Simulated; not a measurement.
# NaGeH (singlet): correlated methods under varied settings at angle Na2–Ge1–H3 = 102.8°

Aim: run NaGeH (singlet) at one geometry under a spread of methods and options, and see what each costs and gives.

Program: an electronic-structure code, Gaussian basis. Level of theory: the settings change from run to run. These are calculated values, not measurements.

28 further runs of the same task are left out: 16 for a known fault of the program, 10 that didn't finish, 2 set aside as unsound or not needed. Runs told in other sessions of the task aren't counted.

## 1. The geometry

The geometry derives from a PBE0/def2-TZVP stationary point (not a proven minimum). One angle is set to the value named; bond lengths are kept. No spin-orbit coupling is included. The filled d shell of Ge may be among the frozen orbitals whatever the setting's name suggests.

3 atoms, charge 0, spin multiplicity 1.

Atoms are counted from 1 here; the program's logs count them from 0.

Bond lengths: Ge1–H3 1.609 Å.

## 2. CCSD(T) on RHF/pcseg-2

Input file in.yaml:

```yaml
crystal:
  periodic: [false, false, false]
  atoms:
    - {symbol: Ge, position_ang: [0.000000, 0.074941, 0.680367]}
    - {symbol: Na, position_ang: [0.000000, -0.310333, -2.185886]}
    - {symbol: H, position_ang: [0.000000, 1.677482, 0.824640]}
basis:
  gaussian: {orbitals: pcseg-2}
magnetization: {spin_polarized: false}
hamiltonian: {pseudopotentials: {relativity: scalar}}
correlation: {method: ccsd_t, electrons: valence, diis_vectors: 1}
scf: {lower_state_search: full}
```

Launch:

```bash
> dft run in.yaml --threads 1 --pin off --events-out ev --progress --plain --max-ram 2393MiB
```

Standard output:

```text
Functional definition: HF
  name "HF"
  cite "Fock, Z. Phys. 61, 126 (1930) doi:10.1007/BF01340294"
  parent pbe
  exchange = exact_x
  correlation = 0
534 factors; integrals over basis functions are off by at most 1.1e-3 eV
mean field evaluation 1: about -61366.5873 eV, gradient 6.6e0 eV
mean field evaluation 2: about -61366.6294 eV, gradient 6.6e0 eV
mean field evaluation 4: about -61366.8767 eV, gradient 8.4e-1 eV
mean field evaluation 8: about -61366.8808 eV, gradient 2.0e-3 eV
mean field evaluation 16: about -61366.8749 eV, gradient 9.7e-1 eV
mean field evaluation 32: about -61365.5930 eV, gradient 1.1e0 eV
mean field evaluation 64: about -61365.4826 eV, gradient 1.7e-2 eV
mean field evaluation 96: about -61365.8640 eV, gradient 1.3e1 eV
mean field -61366.88079428 eV, -2255.1912732240 hartree, gradient 2.9e-6 eV, S^2 0.000000; 5 other end points of the search recorded, 0 dependent functions left out; unrestricted orbitals would lower it
determinant -61366.88079428 eV, -2255.1912732240 hartree, with singles and doubles -61372.74694373 eV, -2255.4068502402 hartree
determinant -61365.48261007 eV, -2255.1398909020 hartree, with singles and doubles -61371.47772223 eV, -2255.3602072104 hartree
10 core orbitals not correlated: weight in the atoms' cores, before any rotation towards them, 1.000 or more for the frozen orbitals, at most 0.000 for the correlated occupied ones
reference -61366.88079428 eV, -2255.1912732240 hartree; 12, 12 occupied and 54, 54 virtual orbitals, 534 factors
second order -5.26155166 eV of doubles, -0.00000000 eV of singles
cycle   1  -5.82157045 eV  change   -2.3e-1 eV  update   2.6e-2
cycle   2  -5.83289811 eV  change   -1.1e-2 eV  update   7.9e-3
cycle   3  -5.83433072 eV  change   -1.4e-3 eV  update   4.0e-3
cycle   4  -5.83582130 eV  change   -1.5e-3 eV  update   2.1e-3
cycle   5  -5.83624415 eV  change   -4.2e-4 eV  update   1.4e-3
cycle   6  -5.83650413 eV  change   -2.6e-4 eV  update   6.2e-4
cycle   7  -5.83652994 eV  change   -2.6e-5 eV  update   4.9e-4
cycle   8  -5.83668437 eV  change   -1.5e-4 eV  update   3.2e-4
cycle   9  -5.83679806 eV  change   -1.1e-4 eV  update   2.2e-4
cycle  10  -5.83682881 eV  change   -3.1e-5 eV  update   8.4e-5
cycle  11  -5.83683719 eV  change   -8.4e-6 eV  update   6.1e-5
cycle  12  -5.83685781 eV  change   -2.1e-5 eV  update   3.6e-5
cycle  13  -5.83687771 eV  change   -2.0e-5 eV  update   2.2e-5
perturbative correction -0.27209485 eV, -0.0099993015 hartree
Total energy: -61372.98976685 eV, -2255.4157738251 hartree
Relativity: scalar
```

It took 4.5 s on 1 thread of Arm Neoverse V1, shared host.

From the report: correlation -6.1090 eV; T1 0.011; largest double amplitude 0.10.

## 3. BCCD(T)/6-31G

Input file in.yaml:

```yaml
crystal:
  periodic: [false, false, false]
  atoms:
    - {symbol: Ge, position_ang: [0.000000, 0.074941, 0.680367]}
    - {symbol: Na, position_ang: [0.000000, -0.310333, -2.185886]}
    - {symbol: H, position_ang: [0.000000, 1.677482, 0.824640]}
basis:
  gaussian: {orbitals: 6-31G}
magnetization: {spin_polarized: true, initial_magnetization: 0}
hamiltonian: {xc: {name: PBE0}}
correlation: {method: bccd_t, electrons: outside_noble_gas}
```

The command is unchanged.

Standard output:

```text
Functional definition: PBE0
  name "PBE0"
  cite "Adamo & Barone, J. Chem. Phys. 110, 6158 (1999) doi:10.1063/1.478522"
  cite "Perdew, Burke & Ernzerhof, Phys. Rev. Lett. 77, 3865 (1996) doi:10.1103/PhysRevLett.77.3865"
  parent pbe
  parameter a = 0.25
  parameter kappa = 0.804
  parameter beta = 0.06672455060314922
  exchange = (1 - a)*pbe_x(kappa = kappa, mu = beta*pi^2/3) + a*exact_x
  correlation = pbe_c(beta = beta)
414 factors; integrals over basis functions are off by at most 4.0e-4 eV
mean field evaluation 1: about -60928.5034 eV, gradient 6.7e0 eV
mean field evaluation 2: about -60928.5092 eV, gradient 6.7e0 eV
mean field evaluation 4: about -60929.2631 eV, gradient 1.9e0 eV
mean field evaluation 8: about -60929.2805 eV, gradient 9.4e-2 eV
mean field evaluation 16: about -60929.2806 eV, gradient 1.1e-6 eV
mean field evaluation 32: about -60929.2732 eV, gradient 3.6e-1 eV
mean field evaluation 64: about -60928.5629 eV, gradient 3.5e0 eV
mean field -60929.43554497 eV, -2239.1154568228 hartree, gradient 5.9e-6 eV, S^2 0.700123; 12 other end points of the search recorded, 0 dependent functions left out
19 core orbitals not correlated: weight in the atoms' cores, before any rotation towards them, 0.999 or more for the frozen orbitals, at most 0.000 for the correlated occupied ones
reference -60882.77588933 eV, -2237.4007461052 hartree; 3, 3 occupied and 22, 22 virtual orbitals, 414 factors
second order -1.19475518 eV of doubles, -0.09777257 eV of singles
cycle   1  -1.53757646 eV  change   -2.5e-1 eV  update   5.8e-2
cycle   2  -1.66191559 eV  change   -1.2e-1 eV  update   2.9e-2
cycle   3  -1.69192840 eV  change   -3.0e-2 eV  update   1.7e-2
cycle   4  -1.69837154 eV  change   -6.4e-3 eV  update   1.1e-2
cycle   5  -1.70373381 eV  change   -5.4e-3 eV  update   7.7e-3
cycle   6  -1.70615051 eV  change   -2.4e-3 eV  update   6.3e-3
cycle   7  -1.70885776 eV  change   -2.7e-3 eV  update   5.9e-3
cycle   8  -1.71440314 eV  change   -5.5e-3 eV  update   5.5e-3
cycle   9  -1.72187540 eV  change   -7.5e-3 eV  update   4.9e-3
cycle  10  -1.72687159 eV  change   -5.0e-3 eV  update   3.6e-3
cycle  11  -1.72813904 eV  change   -1.3e-3 eV  update   2.6e-3
cycle  12  -1.73358262 eV  change   -5.4e-3 eV  update   1.9e-3
cycle  13  -1.73217478 eV  change    1.4e-3 eV  update   1.5e-3
cycle  14  -1.73385728 eV  change   -1.7e-3 eV  update   8.0e-4
cycle  15  -1.73371605 eV  change    1.4e-4 eV  update   3.4e-4
cycle  16  -1.73372232 eV  change   -6.3e-6 eV  update   1.8e-4
cycle  17  -1.73376829 eV  change   -4.6e-5 eV  update   9.9e-5
cycle  18  -1.73380879 eV  change   -4.1e-5 eV  update   4.5e-5
cycle  19  -1.73377383 eV  change    3.5e-5 eV  update   2.8e-5
cycle  20  -1.73377206 eV  change    1.8e-6 eV  update   1.3e-5
cycle  21  -1.73376697 eV  change    5.1e-6 eV  update   8.0e-6
cycle  22  -1.73376457 eV  change    2.4e-6 eV  update   5.0e-6
cycle  23  -1.73376141 eV  change    3.2e-6 eV  update   3.2e-6
cycle  24  -1.73375917 eV  change    2.2e-6 eV  update   1.8e-6
cycle  25  -1.73375681 eV  change    2.4e-6 eV  update   1.2e-6
perturbative correction -0.06113570 eV, -0.0022466956 hartree
WARN: the results are in doubt because among natural orbitals full CI differs from the method by +0.180 eV
Total energy: -60884.57078184 eV, -2237.4667071884 hartree
In doubt: among natural orbitals full CI differs from the method by +0.180 eV
```

It took 11 s on 1 thread of Arm Neoverse V1, shared host.

From the report: ⟨S²⟩ of the determinant 0.700 (pure singlet: 0.00); correlation -1.7949 eV; largest double amplitude 0.11. The determinant of BCCD(T) (⟨S²⟩ 0.70) is far from a pure spin state, so its energy mixes those of several spin states; that is harmless only where they are near-degenerate. The program marks this result as in doubt; its last lines say why.

## 4. CISDT/6-31G

Input file in.yaml:

```yaml
crystal:
  periodic: [false, false, false]
  atoms:
    - {symbol: Ge, position_ang: [0.000000, 0.074941, 0.680367]}
    - {symbol: Na, position_ang: [0.000000, -0.310333, -2.185886]}
    - {symbol: H, position_ang: [0.000000, 1.677482, 0.824640]}
basis:
  gaussian: {orbitals: 6-31G}
correlation: {active_space: {ras: {orbitals: [3, 0, 22], electrons: 6, max_holes: 3, max_particles: 3}, fixed_orbitals: true}}
```

Same command.

Standard output:

```text
Functional definition: HF
  name "HF"
  cite "Fock, Z. Phys. 61, 126 (1930) doi:10.1007/BF01340294"
  parent pbe
  exchange = exact_x
  correlation = 0
414 factors; integrals over basis functions are off by at most 4.0e-4 eV
mean field evaluation 1: about -60882.4947 eV, gradient 4.5e0 eV
mean field evaluation 2: about -60882.5159 eV, gradient 4.6e0 eV
mean field evaluation 4: about -60882.6557 eV, gradient 4.3e-1 eV
mean field evaluation 8: about -60882.6577 eV, gradient 1.5e-3 eV
mean field evaluation 16: about -60879.7894 eV, gradient 5.3e0 eV
mean field evaluation 32: about -60881.2568 eV, gradient 1.3e-6 eV
mean field evaluation 64: about -60881.2568 eV, gradient 3.0e-4 eV
mean field -60882.65768085 eV, -2237.3964020237 hartree, gradient 1.8e-6 eV, S^2 0.000000; 6 other end points of the search recorded, 0 dependent functions left out
reference -60882.65768085 eV, -2237.3964020237 hartree; 22, 22 occupied and 22, 22 virtual orbitals, 414 factors
state -60884.43759594 eV, -2237.4618126968 hartree
Total energy: -60884.43759594 eV, -2237.4618126968 hartree
```

It took 1.3 s on 1 thread of Arm Neoverse V1, shared host.

From the report: 54,383 determinants.

## 5. MP2 on UHF/def2-SVPD

Input file in.yaml:

```yaml
crystal:
  periodic: [false, false, false]
  atoms:
    - {symbol: Ge, position_ang: [0.000000, 0.074941, 0.680367]}
    - {symbol: Na, position_ang: [0.000000, -0.310333, -2.185886]}
    - {symbol: H, position_ang: [0.000000, 1.677482, 0.824640]}
basis:
  gaussian: {orbitals: def2-SVPD}
magnetization: {spin_polarized: true, initial_magnetization: 0}
correlation: {method: mp2, electrons: outside_noble_gas}
accuracy: high
```

The command is unchanged.

Standard output:

```text
Functional definition: HF
  name "HF"
  cite "Fock, Z. Phys. 61, 126 (1930) doi:10.1007/BF01340294"
  parent pbe
  exchange = exact_x
  correlation = 0
1143 factors; integrals over basis functions are off by at most 4.6e-9 eV
mean field evaluation 1: about -60883.2690 eV, gradient 3.8e0 eV
mean field evaluation 2: about -60883.2819 eV, gradient 3.8e0 eV
mean field evaluation 4: about -60883.4811 eV, gradient 3.1e-1 eV
mean field evaluation 8: about -60883.4833 eV, gradient 1.3e-3 eV
mean field evaluation 16: about -60883.4953 eV, gradient 4.1e-1 eV
mean field evaluation 32: about -60883.9596 eV, gradient 5.4e-1 eV
mean field evaluation 64: about -60880.5813 eV, gradient 6.5e0 eV
mean field evaluation 96: about -60883.8519 eV, gradient 5.8e-3 eV
mean field evaluation 128: about -60883.8519 eV, gradient 1.7e-8 eV
mean field evaluation 160: about -60883.8519 eV, gradient 4.0e-4 eV
mean field evaluation 192: about -60883.3555 eV, gradient 2.2e0 eV
mean field evaluation 224: about -60883.9996 eV, gradient 6.0e-2 eV
mean field -60883.99975734 eV, -2237.4457224249 hartree, gradient 2.4e-8 eV, S^2 0.933564; 18 other end points of the search recorded, 0 dependent functions left out
19 core orbitals not correlated: weight in the atoms' cores, before any rotation towards them, 1.000 or more for the frozen orbitals, at most 0.000 for the correlated occupied ones
reference -60883.99975734 eV, -2237.4457224249 hartree; 3, 3 occupied and 42, 42 virtual orbitals, 1143 factors
second order -2.05241165 eV of doubles, -0.00000000 eV of singles
Total energy: -60886.05216899 eV, -2237.5211471620 hartree
```

Wall time 11 s (1 thread of Arm Neoverse V1, shared host).

From the report: ⟨S²⟩ of the determinant 0.934 (pure singlet: 0.00). The determinant of MP2 (⟨S²⟩ 0.93) is far from a pure spin state, so its energy mixes those of several spin states; that is harmless only where they are near-degenerate.

## 6. CCSDT on RHF/6-31G*

Input file in.yaml:

```yaml
crystal:
  periodic: [false, false, false]
  atoms:
    - {symbol: Ge, position_ang: [0.000000, 0.074941, 0.680367]}
    - {symbol: Na, position_ang: [0.000000, -0.310333, -2.185886]}
    - {symbol: H, position_ang: [0.000000, 1.677482, 0.824640]}
basis:
  gaussian: {orbitals: "6-31G*"}
magnetization: {spin_polarized: false}
correlation: {method: ccsdt, electrons: outside_noble_gas}
accuracy: high
```

Same command.

Standard output:

```text
Functional definition: HF
  name "HF"
  cite "Fock, Z. Phys. 61, 126 (1930) doi:10.1007/BF01340294"
  parent pbe
  exchange = exact_x
  correlation = 0
952 factors; integrals over basis functions are off by at most 4.5e-9 eV
mean field evaluation 1: about -60883.9187 eV, gradient 5.3e0 eV
mean field evaluation 2: about -60883.9315 eV, gradient 5.3e0 eV
mean field evaluation 4: about -60884.1049 eV, gradient 9.3e-1 eV
mean field evaluation 8: about -60884.1066 eV, gradient 1.3e-3 eV
mean field evaluation 16: about -60884.0909 eV, gradient 1.8e-1 eV
mean field evaluation 32: about -60879.8908 eV, gradient 1.3e1 eV
mean field evaluation 64: about -60882.6994 eV, gradient 1.9e-5 eV
mean field evaluation 96: about -60874.9159 eV, gradient 1.7e1 eV
mean field evaluation 128: about -60882.6994 eV, gradient 2.0e-8 eV
mean field evaluation 160: about -60873.2126 eV, gradient 1.5e1 eV
mean field -60884.10664239 eV, -2237.4496503780 hartree, gradient 3.2e-8 eV, S^2 0.000000; 6 other end points of the search recorded, 0 dependent functions left out; unrestricted orbitals would lower it
determinant -60884.10664239 eV, -2237.4496503780 hartree, with singles and doubles -60886.87187861 eV, -2237.5512709350 hartree
determinant -60882.69938086 eV, -2237.3979344709 hartree, with singles and doubles -60885.20217996 eV, -2237.4899106411 hartree
19 core orbitals not correlated: weight in the atoms' cores, before any rotation towards them, 1.000 or more for the frozen orbitals, at most 0.000 for the correlated occupied ones
reference -60884.10664239 eV, -2237.4496503780 hartree; 3, 3 occupied and 34, 34 virtual orbitals, 952 factors
second order -2.09545523 eV of doubles, -0.00000000 eV of singles
cycle   1  -2.51244788 eV  change   -4.2e-1 eV  update   7.9e-2
cycle   2  -2.77385708 eV  change   -2.6e-1 eV  update   4.3e-2
cycle   3  -2.84882480 eV  change   -7.5e-2 eV  update   2.6e-2
cycle   4  -2.85440188 eV  change   -5.6e-3 eV  update   1.4e-2
cycle   5  -2.85946919 eV  change   -5.1e-3 eV  update   8.3e-3
cycle   6  -2.86107789 eV  change   -1.6e-3 eV  update   5.6e-3
cycle   7  -2.86058675 eV  change    4.9e-4 eV  update   3.9e-3
cycle   8  -2.86441091 eV  change   -3.8e-3 eV  update   2.9e-3
cycle   9  -2.86565809 eV  change   -1.2e-3 eV  update   1.6e-3
cycle  10  -2.86465113 eV  change    1.0e-3 eV  update   7.1e-4
cycle  11  -2.86465914 eV  change   -8.0e-6 eV  update   3.3e-4
cycle  12  -2.86481095 eV  change   -1.5e-4 eV  update   1.3e-4
cycle  13  -2.86494075 eV  change   -1.3e-4 eV  update   7.4e-5
cycle  14  -2.86498980 eV  change   -4.9e-5 eV  update   3.0e-5
cycle  15  -2.86497985 eV  change    1.0e-5 eV  update   1.4e-5
cycle  16  -2.86496829 eV  change    1.2e-5 eV  update   8.5e-6
cycle  17  -2.86496508 eV  change    3.2e-6 eV  update   3.3e-6
cycle  18  -2.86496442 eV  change    6.7e-7 eV  update   1.9e-6
cycle  19  -2.86496464 eV  change   -2.2e-7 eV  update   9.5e-7
cycle  20  -2.86496511 eV  change   -4.7e-7 eV  update   6.5e-7
cycle  21  -2.86496557 eV  change   -4.6e-7 eV  update   4.7e-7
cycle  22  -2.86496583 eV  change   -2.6e-7 eV  update   3.0e-7
cycle  23  -2.86496605 eV  change   -2.1e-7 eV  update   1.9e-7
cycle  24  -2.86496605 eV  change   -5.5e-9 eV  update   9.7e-8
cycle  25  -2.86496607 eV  change   -2.0e-8 eV  update   7.9e-8
cycle  26  -2.86496607 eV  change    5.3e-9 eV  update   6.1e-8
cycle  27  -2.86496606 eV  change   8.6e-10 eV  update   4.3e-8
cycle  28  -2.86496606 eV  change  -2.7e-10 eV  update   3.2e-8
cycle  29  -2.86496606 eV  change    1.2e-9 eV  update   1.6e-8
cycle  30  -2.86496606 eV  change  -3.2e-10 eV  update   8.2e-9
cycle  31  -2.86496606 eV  change   3.2e-10 eV  update   3.2e-9
cycle  32  -2.86496606 eV  change   2.1e-10 eV  update   1.7e-9
cycle  33  -2.86496606 eV  change  -1.4e-10 eV  update  8.8e-10
cycle  34  -2.86496606 eV  change   7.6e-12 eV  update  5.2e-10
Total energy: -60886.97160845 eV, -2237.5549359389 hartree
```

Run time: 5.5 s. Hardware: 1 thread of Arm Neoverse V1, shared host.

From the report: correlation -2.8650 eV; T1 0.028; largest double amplitude 0.13.

## 7. CCSD(T)/cc-pVDZ

in.yaml, as its differences from that of step 6:

```diff
@@ -7,5 +7,6 @@
 basis:
-  gaussian: {orbitals: "6-31G*"}
+  gaussian: {orbitals: cc-pVDZ}
 magnetization: {spin_polarized: false}
-correlation: {method: ccsdt, electrons: outside_noble_gas}
-accuracy: high
+hamiltonian: {xc: {name: PBE}}
+correlation: {method: ccsd_t, electrons: outside_noble_gas}
+output: {forces: true}
```

Launched as before.

Standard output:

```text
Functional definition: PBE
  name "PBE"
  cite "Perdew, Burke & Ernzerhof, Phys. Rev. Lett. 77, 3865 (1996) doi:10.1103/PhysRevLett.77.3865"
  parent pbe
  parameter kappa = 0.804
  parameter beta = 0.06672455060314922
  exchange = pbe_x(kappa = kappa, mu = beta*pi^2/3)
  correlation = pbe_c(beta = beta)
540 factors; integrals over basis functions are off by at most 1.1e-3 eV
mean field evaluation 1: about -60935.0879 eV, gradient 1.3e1 eV
mean field evaluation 2: about -60935.0831 eV, gradient 1.3e1 eV
mean field evaluation 4: about -60936.3077 eV, gradient 5.8e0 eV
mean field evaluation 8: about -60936.5501 eV, gradient 7.5e-1 eV
mean field evaluation 16: about -60936.5551 eV, gradient 8.4e-4 eV
mean field evaluation 32: about -60934.9196 eV, gradient 1.1e-1 eV
mean field -60936.55510694 eV, -2239.3770958996 hartree, gradient 3.7e-6 eV, S^2 0.000000; 1 other end points of the search recorded, 0 dependent functions left out; unrestricted orbitals would lower it
unrestricted determinant -60891.89316562 eV, -2237.7357998289 hartree, S^2 0.9295
19 core orbitals not correlated: weight in the atoms' cores, before any rotation towards them, 0.999 or more for the frozen orbitals, at most 0.000 for the correlated occupied ones
reference -60890.81772845 eV, -2237.6962782419 hartree; 3, 3 occupied and 28, 28 virtual orbitals, 540 factors
second order -2.46561288 eV of doubles, -0.16804208 eV of singles
cycle   1  -3.01699430 eV  change   -3.9e-1 eV  update   6.9e-2
cycle   2  -3.16498504 eV  change   -1.5e-1 eV  update   3.5e-2
cycle   3  -3.22229230 eV  change   -5.7e-2 eV  update   1.8e-2
cycle   4  -3.22928998 eV  change   -7.0e-3 eV  update   9.6e-3
cycle   5  -3.23176347 eV  change   -2.5e-3 eV  update   5.1e-3
cycle   6  -3.23191442 eV  change   -1.5e-4 eV  update   2.7e-3
cycle   7  -3.23252751 eV  change   -6.1e-4 eV  update   9.9e-4
cycle   8  -3.23280972 eV  change   -2.8e-4 eV  update   3.7e-4
cycle   9  -3.23275008 eV  change    6.0e-5 eV  update   1.6e-4
cycle  10  -3.23271517 eV  change    3.5e-5 eV  update   7.0e-5
cycle  11  -3.23271935 eV  change   -4.2e-6 eV  update   3.1e-5
cycle  12  -3.23272362 eV  change   -4.3e-6 eV  update   1.4e-5
cycle  13  -3.23272679 eV  change   -3.2e-6 eV  update   5.0e-6
cycle  14  -3.23272465 eV  change    2.1e-6 eV  update   1.7e-6
cycle  15  -3.23272326 eV  change    1.4e-6 eV  update   7.8e-7
perturbative correction -0.09271542 eV, -0.0034072289 hartree
the calculation of the forces begins
Total energy: -60894.14316713 eV, -2237.8184858593 hartree
Atom 0 at     0.000000     0.074941     0.680367 Å, force    -0.000000    -0.079826     0.402241 eV/Å
Atom 1 at     0.000000    -0.310333    -2.185886 Å, force     0.000000     0.071704    -0.221477 eV/Å
Atom 2 at     0.000000     1.677482     0.824640 Å, force    -0.000000     0.008122    -0.180763 eV/Å
Dipole moment:    -0.000000    -0.288685    -1.022446 e Å
```

It took 4.9 s on 1 thread of Arm Neoverse V1, shared host.

From the report: correlation -3.3254 eV; T1 0.032; largest double amplitude 0.10. The orbitals are Kohn-Sham ones, so correlation energy and T1 don't compare with those on Hartree-Fock orbitals.

[end of part 1 of 2]
